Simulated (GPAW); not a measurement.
Crystal: Ir3Rh.

```
Ir Rh
1.0
     3.84034    0.00000    0.00000
     0.00000    3.84034    0.00000
     0.00000    0.00000    3.84034
Ir Rh
3 1
Direct
  0.50000 0.50000 0.00000
  0.00000 0.50000 0.50000
  0.50000 0.00000 0.50000
  0.00000 0.00000 0.00000
```

The cell comes from a database or a generator and needn't be the stable form of this composition.

- Program: GPAW 26.7.0
- Task: relaxation of cell and atoms
- Functional: PBEsol
- Dispersion: D3(BJ)+ATM
- Potentials or basis: PAW data sets generated in the run's folder for this functional
- Cutoff: 600 eV
- Basis: pw
- k mesh: 7 × 7 × 7
- Occupations: fermi-dirac, width 0.05 eV
- Spin: no spin polarisation

At the start: pressure -12.0 GPa; volume 14.16 Å³/atom.

Problem. How do energy, volume and symmetry change on relaxing?

Solution. Over 4 steps the energy falls by 18.4 meV/atom and the volume is 13.68 Å³/atom (-3.4 %); space group Pm-3m (No. 221, to 0.05 Å).

Step by step:
```
step  energy change (eV)  largest force (eV/Å)  pressure (GPa)  volume (Å³)
   1              0.0000                0.0000          -12.04        56.64
   2             -0.0404                0.0000           -8.28        56.00
   3             -0.0734                0.0000            0.48        54.66
   4             -0.0735                0.0000           -0.02        54.73
```

Final structure:
```
CELL_PARAMETERS angstrom
3.79671 0.00000 0.00000
0.00000 3.79671 0.00000
0.00000 0.00000 3.79671
ATOMIC_POSITIONS crystal
Ir 0.50000 0.50000 0.00000
Ir 0.00000 0.50000 0.50000
Ir 0.50000 0.00000 0.50000
Rh 0.00000 0.00000 0.00000
```

Caveat: the real-space grid changes only in steps as the cell moves; pairwise dispersion overbinds metals, which lowers pressure and volume.

Run time: the GPAW run behind this (4 atoms in its input) needed 2.4 min of wall time on one thread of Arm Neoverse V2. The host was shared, so the time is rough.
